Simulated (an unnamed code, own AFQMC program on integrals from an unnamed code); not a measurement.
# GeH₂ (triplet): quantum Monte Carlo beside coupled cluster at distance Ge1–H2 = 2.895 Å, cc-pVDZ, part 2 of 3

unnamed code, Gaussian basis, and an in-house AFQMC program on its integrals; all values are calculated; cc-pVDZ, frozen cores.

## 11. Phaseless AFQMC, CISD trial on ROHF

It reads the integrals that the CCSD(T) run on this determinant wrote.

On the command line:

```bash
afqmc ham --method phaseless --trial cisd --walkers 110 --populations 1 --least-time 40 --time-step 0.005 --steps-per-block 50 --equilibration-blocks 40 --max-blocks 300 --target-error 0.00058 --factor-cut 1e-05 --start spin_pure --seed 9220 --release-times 0.24,0.5,1,1.5 --release-step 0.02 --release-every 4 --taylor-order 6
```

What it wrote:

```text
orbitals 23  electrons 4 2  factors 155 of 415
reference energy -2076.35666764 Eh
CCSD correlation -0.08713040 Eh in 15 cycles, weight of the determinant in the CISD state 0.9185
energy of the start -2076.443797 Eh
 block  time / (1/Eh)  mean weight  energy / Eh
     1     0.250  1.0006  -2076.443497
     2     0.500  0.9997  -2076.443674
     3     0.750  1.0002  -2076.444026
     4     1.000  1.0007  -2076.444268
     5     1.250  1.0001  -2076.444636
     6     1.500  0.9997  -2076.444228
     7     1.750  0.9999  -2076.445020
     8     2.000  1.0004  -2076.445009
     9     2.250  1.0003  -2076.445593
    10     2.500  1.0003  -2076.445228
    11     2.750  1.0004  -2076.445411
    16     4.000  0.9994  -2076.445500
    21     5.250  0.9999  -2076.445943
    26     6.500  1.0007  -2076.445253
    31     7.750  0.9998  -2076.445227
    36     9.000  0.9995  -2076.445597
    41    10.250  0.9999  -2076.445439
    46    11.500  1.0005  -2076.445325
    51    12.750  1.0008  -2076.445236
    56    14.000  1.0003  -2076.445489
    61    15.250  1.0004  -2076.447317
    66    16.500  1.0000  -2076.444969
    71    17.750  1.0000  -2076.445667
    76    19.000  0.9995  -2076.445841
    81    20.250  0.9997  -2076.447560
    86    21.500  0.9999  -2076.445348
    91    22.750  1.0005  -2076.445879
    96    24.000  1.0003  -2076.444915
   101    25.250  1.0003  -2076.444718
   106    26.500  0.9997  -2076.444943
   111    27.750  0.9982  -2076.444859
   116    29.000  1.0007  -2076.445098
   121    30.250  1.0007  -2076.446787
   126    31.500  1.0009  -2076.444665
   131    32.750  0.9996  -2076.446948
   136    34.000  0.9993  -2076.444892
   141    35.250  1.0003  -2076.446209
   146    36.500  1.0006  -2076.445570
   151    37.750  0.9992  -2076.445498
   156    39.000  1.0015  -2076.445409
   161    40.250  1.0008  -2076.443947
   166    41.500  1.0000  -2076.445038
   171    42.750  1.0012  -2076.445177
   176    44.000  1.0002  -2076.445194
   181    45.250  0.9998  -2076.446205
   186    46.500  0.9994  -2076.445496
   191    47.750  0.9993  -2076.445004
   196    49.000  0.9987  -2076.446443
blocks merged  error / Eh  count
     1  0.000065  160
     2  0.000082  80
     4  0.000103  40
     8  0.000120  20
    16  0.000124  10
released: time / (1/Eh)  energy / Eh  error  mean overlap
  0.24  -2076.445710  0.000137  1.0044
  0.50  -2076.445847  0.000125  1.0040
  1.00  -2076.445799  0.000125  1.0114
  1.50  -2076.445877  0.000100  1.0152
energy -2076.445543 +/- 0.000120 Eh
```

Energy -56502.9617 ± 0.0033 eV. Caveats: constraint bias not in the error.

## 12. Phaseless AFQMC, single-determinant trial on ROHF

It reads the integrals that the CCSD(T) run on this determinant wrote.

On the command line:

```bash
afqmc ham --method phaseless --trial hf --walkers 220 --populations 1 --least-time 40 --time-step 0.005 --steps-per-block 20 --equilibration-blocks 160 --max-blocks 600 --target-error 0.00174 --factor-cut 1e-05 --start spin_pure --seed 3941 --taylor-order 6
```

What it wrote:

```text
orbitals 23  electrons 4 2  factors 155 of 415
reference energy -2076.35666764 Eh
CCSD correlation -0.08713040 Eh in 15 cycles, weight of the determinant in the CISD state 0.9185
energy of the start -2076.356699 Eh
 block  time / (1/Eh)  mean weight  energy / Eh
     1     0.100  1.0000  -2076.369535
     2     0.200  1.0007  -2076.380519
     3     0.300  1.0006  -2076.390262
     4     0.400  1.0007  -2076.395860
     5     0.500  1.0011  -2076.402010
     6     0.600  1.0006  -2076.407245
     7     0.700  1.0003  -2076.413279
     8     0.800  1.0004  -2076.416980
     9     0.900  1.0006  -2076.415100
    10     1.000  1.0000  -2076.415186
    15     1.500  1.0003  -2076.431247
    29     2.900  1.0000  -2076.441710
    43     4.300  0.9999  -2076.448907
    57     5.700  1.0001  -2076.448923
    71     7.100  1.0005  -2076.447928
    85     8.500  1.0001  -2076.440956
    99     9.900  0.9998  -2076.452488
   113    11.300  1.0008  -2076.442572
   127    12.700  0.9993  -2076.446503
   141    14.100  0.9995  -2076.451929
   155    15.500  0.9995  -2076.448740
   169    16.900  1.0006  -2076.436071
   183    18.300  1.0007  -2076.446120
   197    19.700  1.0000  -2076.444345
   211    21.100  1.0002  -2076.444448
   225    22.500  1.0000  -2076.447378
   239    23.900  1.0005  -2076.449652
   253    25.300  0.9997  -2076.443604
   267    26.700  0.9989  -2076.455746
   281    28.100  1.0005  -2076.450673
   295    29.500  1.0004  -2076.439754
   309    30.900  1.0009  -2076.453942
   323    32.300  0.9998  -2076.438913
   337    33.700  0.9999  -2076.443022
   351    35.100  1.0004  -2076.437876
   365    36.500  1.0000  -2076.434648
   379    37.900  0.9992  -2076.444618
   393    39.300  0.9996  -2076.459760
   407    40.700  0.9998  -2076.450207
   421    42.100  0.9993  -2076.441322
   435    43.500  1.0006  -2076.441473
   449    44.900  1.0005  -2076.441689
   463    46.300  0.9997  -2076.448846
   477    47.700  1.0003  -2076.436497
   491    49.100  0.9989  -2076.433934
   505    50.500  0.9999  -2076.439312
   519    51.900  0.9999  -2076.433452
   533    53.300  1.0001  -2076.434041
   547    54.700  1.0001  -2076.445838
blocks merged  error / Eh  count
     1  0.000380  400
     2  0.000519  200
     4  0.000699  100
     8  0.000919  50
    16  0.001159  25
    32  0.001257  12
energy -2076.444317 +/- 0.001159 Eh
```

Energy -56502.9283 ± 0.0315 eV. The run doesn't count as converged. Caveats: constraint bias not in the error; error not settled.

## 13. Phaseless AFQMC, CISD trial on ROHF (settings varied)

It reads the integrals that the CCSD(T) run on this determinant wrote.

On the command line:

```bash
afqmc ham --method phaseless --trial cisd --walkers 20 --populations 1 --least-time 40 --time-step 0.0025 --steps-per-block 50 --equilibration-blocks 48 --max-blocks 160 --target-error 0.00116 --factor-cut 1e-05 --start determinant --seed 1373 --release-times 0.2,0.4 --release-step 0.05 --release-every 8 --taylor-order 8
```

What it wrote:

```text
orbitals 23  electrons 4 2  factors 155 of 415
reference energy -2076.35666764 Eh
CCSD correlation -0.08713040 Eh in 15 cycles, weight of the determinant in the CISD state 0.9185
energy of the start -2076.443798 Eh
 block  time / (1/Eh)  mean weight  energy / Eh
     1     0.125  1.0000  -2076.443510
     2     0.250  1.0014  -2076.443454
     3     0.375  0.9997  -2076.443441
     4     0.500  0.9997  -2076.443489
     5     0.625  0.9997  -2076.443917
     6     0.750  1.0002  -2076.443880
     7     0.875  1.0000  -2076.443676
     8     1.000  0.9996  -2076.444495
     9     1.125  0.9985  -2076.444424
    10     1.250  0.9992  -2076.444780
    11     1.375  1.0000  -2076.444363
    16     2.000  1.0006  -2076.445041
    21     2.625  1.0006  -2076.446970
    26     3.250  1.0001  -2076.444939
    31     3.875  0.9995  -2076.445853
    36     4.500  1.0000  -2076.445988
    41     5.125  0.9992  -2076.446395
    46     5.750  0.9998  -2076.445204
    51     6.375  0.9999  -2076.444664
    56     7.000  0.9998  -2076.445094
    61     7.625  1.0002  -2076.446416
    66     8.250  0.9991  -2076.445327
    71     8.875  1.0001  -2076.444248
    76     9.500  1.0003  -2076.444842
    81    10.125  1.0008  -2076.446449
    86    10.750  1.0002  -2076.444090
    91    11.375  1.0005  -2076.445856
    96    12.000  0.9994  -2076.447725
   101    12.625  1.0009  -2076.446186
   106    13.250  1.0001  -2076.445195
   111    13.875  1.0009  -2076.444106
   116    14.500  0.9991  -2076.443996
   121    15.125  1.0001  -2076.444487
   126    15.750  0.9999  -2076.445396
   131    16.375  0.9999  -2076.444214
   136    17.000  1.0000  -2076.444944
   141    17.625  1.0002  -2076.448427
   146    18.250  0.9998  -2076.448700
   151    18.875  0.9999  -2076.446792
   156    19.500  0.9993  -2076.445315
   161    20.125  0.9997  -2076.444905
   166    20.750  1.0008  -2076.445408
   171    21.375  0.9990  -2076.446401
   176    22.000  1.0003  -2076.446009
   181    22.625  1.0000  -2076.445729
   186    23.250  1.0006  -2076.445587
   191    23.875  0.9993  -2076.446084
   196    24.500  1.0008  -2076.444846
   201    25.125  0.9994  -2076.447099
   206    25.750  1.0003  -2076.449410
blocks merged  error / Eh  count
     1  0.000122  160
     2  0.000162  80
     4  0.000207  40
     8  0.000250  20
    16  0.000237  10
released: time / (1/Eh)  energy / Eh  error  mean overlap
  0.20  -2076.445916  0.000296  0.9706
  0.40  -2076.445961  0.000240  0.9811
energy -2076.445789 +/- 0.000250 Eh
```

Energy -56502.9684 ± 0.0068 eV. The run doesn't count as converged. Caveats: constraint bias not in the error; error not settled.

## 14. Phaseless AFQMC, CISD trial on ROHF (settings varied)

It reads the integrals that the CCSD(T) run on this determinant wrote.

On the command line:

```bash
afqmc ham --method phaseless --trial cisd --walkers 10 --populations 1 --least-time 40 --time-step 0.04 --steps-per-block 5 --equilibration-blocks 50 --max-blocks 300 --target-error 0.00116 --factor-cut 0.001 --start determinant --seed 7379 --taylor-order 6
```

What it wrote:

```text
orbitals 23  electrons 4 2  factors 96 of 415
reference energy -2076.35666764 Eh
CCSD correlation -0.08711631 Eh in 15 cycles, weight of the determinant in the CISD state 0.9185
energy of the start -2076.443784 Eh
 block  time / (1/Eh)  mean weight  energy / Eh
     1     0.200  1.0081  -2076.443471
     2     0.400  0.9804  -2076.443574
     3     0.600  0.9798  -2076.443584
     4     0.800  0.9911  -2076.443975
     5     1.000  1.0181  -2076.443585
     6     1.200  0.9922  -2076.443430
     7     1.400  0.9973  -2076.443772
     8     1.600  0.9617  -2076.443931
     9     1.800  0.9992  -2076.443348
    10     2.000  1.0138  -2076.443642
    13     2.600  0.9938  -2076.443792
    19     3.800  0.9713  -2076.444743
    25     5.000  0.9972  -2076.448128
    31     6.200  1.0114  -2076.444330
    37     7.400  1.0238  -2076.446410
    43     8.600  1.0061  -2076.445640
    49     9.800  0.9866  -2076.444183
    55    11.000  1.0037  -2076.446076
    61    12.200  1.0128  -2076.449707
    67    13.400  1.0331  -2076.445502
    73    14.600  1.0005  -2076.444756
    79    15.800  1.0112  -2076.442615
    85    17.000  1.0063  -2076.444133
    91    18.200  1.0219  -2076.441887
    97    19.400  1.0130  -2076.445713
   103    20.600  0.9940  -2076.443466
   109    21.800  1.0222  -2076.444472
   115    23.000  1.0015  -2076.453436
   121    24.200  0.9877  -2076.443008
   127    25.400  1.0087  -2076.445839
   133    26.600  1.0349  -2076.441737
   139    27.800  1.0224  -2076.444354
   145    29.000  1.0085  -2076.445201
   151    30.200  0.9878  -2076.445541
   157    31.400  0.9977  -2076.444521
   163    32.600  0.9981  -2076.444302
   169    33.800  1.0079  -2076.443654
   175    35.000  0.9860  -2076.445205
   181    36.200  0.9805  -2076.445654
   187    37.400  0.9834  -2076.446739
   193    38.600  0.9913  -2076.446180
   199    39.800  1.0090  -2076.448609
   205    41.000  0.9816  -2076.444294
   211    42.200  1.0098  -2076.445603
   217    43.400  0.9932  -2076.445646
   223    44.600  0.9867  -2076.444602
   229    45.800  1.0032  -2076.446911
   235    47.000  1.0094  -2076.445193
   241    48.200  1.0200  -2076.446387
   247    49.400  1.0334  -2076.446199
blocks merged  error / Eh  count
     1  0.000129  200
     2  0.000162  100
     4  0.000198  50
     8  0.000211  25
    16  0.000276  12
energy -2076.445307 +/- 0.000211 Eh
```

Energy -56502.9553 ± 0.0057 eV. Caveats: constraint bias not in the error. The error still grows with block length (0.0054 to 0.0075 eV), so the bar may be too small.

## 15. CCSD(T) on UHF

in.yaml

```yaml
crystal:
  periodic: [false, false, false]
  atoms:
    - {symbol: Ge, position_ang: [0.000000, -0.029925, 0.015840]}
    - {symbol: H, position_ang: [0.000000, 1.416732, -2.491790]}
    - {symbol: H, position_ang: [0.000000, 0.739894, 1.350241]}
basis:
  gaussian: {orbitals: cc-pVDZ}
magnetization: {spin_polarized: true, initial_magnetization: 2}
correlation: {method: ccsd_t, electrons: outside_noble_gas, hamiltonian_folder: ham}
```

On the command line:

```bash
dft run in.yaml --threads 1 --pin off --events-out ev --progress --plain --max-ram 1382MiB
```

What it wrote, cut to the lines that bear on the results:

```text
Functional definition: HF
  name "HF"
  cite "Fock, Z. Phys. 61, 126 (1930) doi:10.1007/BF01340294"
  parent pbe
[...]
415 factors; integrals over basis functions are off by at most 1.2e-3 eV
[...]
mean field -56500.67168032 eV, -2076.3613867210 hartree, gradient 2.8e-6 eV, S^2 2.077975; 15 other end points of the search recorded, 0 dependent functions left out
[...]
14 core orbitals not correlated: weight in the atoms' cores, before any rotation towards them, 1.000 or more for the frozen orbitals, at most 0.000 for the correlated occupied ones
reference -56500.67168032 eV, -2076.3613867210 hartree; 4, 2 occupied and 19, 21 virtual orbitals, 415 factors
second order -1.63050526 eV of doubles, -0.00000000 eV of singles
cycle   1  -2.24652378 eV  change    1.2e-6 eV  update   1.6e-6
perturbative correction -0.04214463 eV, -0.0015487867 hartree
Total energy: -56502.96034873 eV, -2076.4454937338 hartree
```

It took 3 s on 1 thread of Arm Neoverse V1, shared host.

From the report: ⟨S²⟩ of the determinant 2.078 (pure triplet: 2.00); correlation -2.2887 eV; T1 0.031; largest double amplitude 0.07.

This run also writes the integrals to the folder ham.

## 16. CCSDT(Q) on UHF

in.yaml, as its differences from that of step 15:

```diff
@@ -9,2 +9,2 @@
 magnetization: {spin_polarized: true, initial_magnetization: 2}
-correlation: {method: ccsd_t, electrons: outside_noble_gas, hamiltonian_folder: ham}
+correlation: {method: ccsdt_q, electrons: outside_noble_gas}
```

Same command.

What it wrote, cut to the lines that bear on the results:

```text
Functional definition: HF
  name "HF"
  cite "Fock, Z. Phys. 61, 126 (1930) doi:10.1007/BF01340294"
  parent pbe
[...]
686 factors; integrals over basis functions are off by at most 1.1e-7 eV
[...]
mean field -56500.67172445 eV, -2076.3613883428 hartree, gradient 4.7e-6 eV, S^2 2.077970; 15 other end points of the search recorded, 0 dependent functions left out
[...]
reference -56500.67172445 eV, -2076.3613883428 hartree; 4, 2 occupied and 19, 21 virtual orbitals, 686 factors
second order -1.63052195 eV of doubles, -0.00000000 eV of singles
cycle   1  -2.02122876 eV  change   -3.9e-1 eV  update   6.0e-2
[...]
cycle  27  -2.30516919 eV  change    2.8e-7 eV  update   4.5e-7
perturbative correction -0.00131873 eV, -0.0000484623 hartree
Total energy: -56502.97821237 eV, -2076.4461502104 hartree
```

Run time: 6.5 s. Hardware: 1 thread of Arm Neoverse V1, shared host.

From the report: ⟨S²⟩ of the determinant 2.078 (pure triplet: 2.00); correlation -2.3065 eV; T1 0.031; largest double amplitude 0.08.

(Part 2 of 3 ends here.)
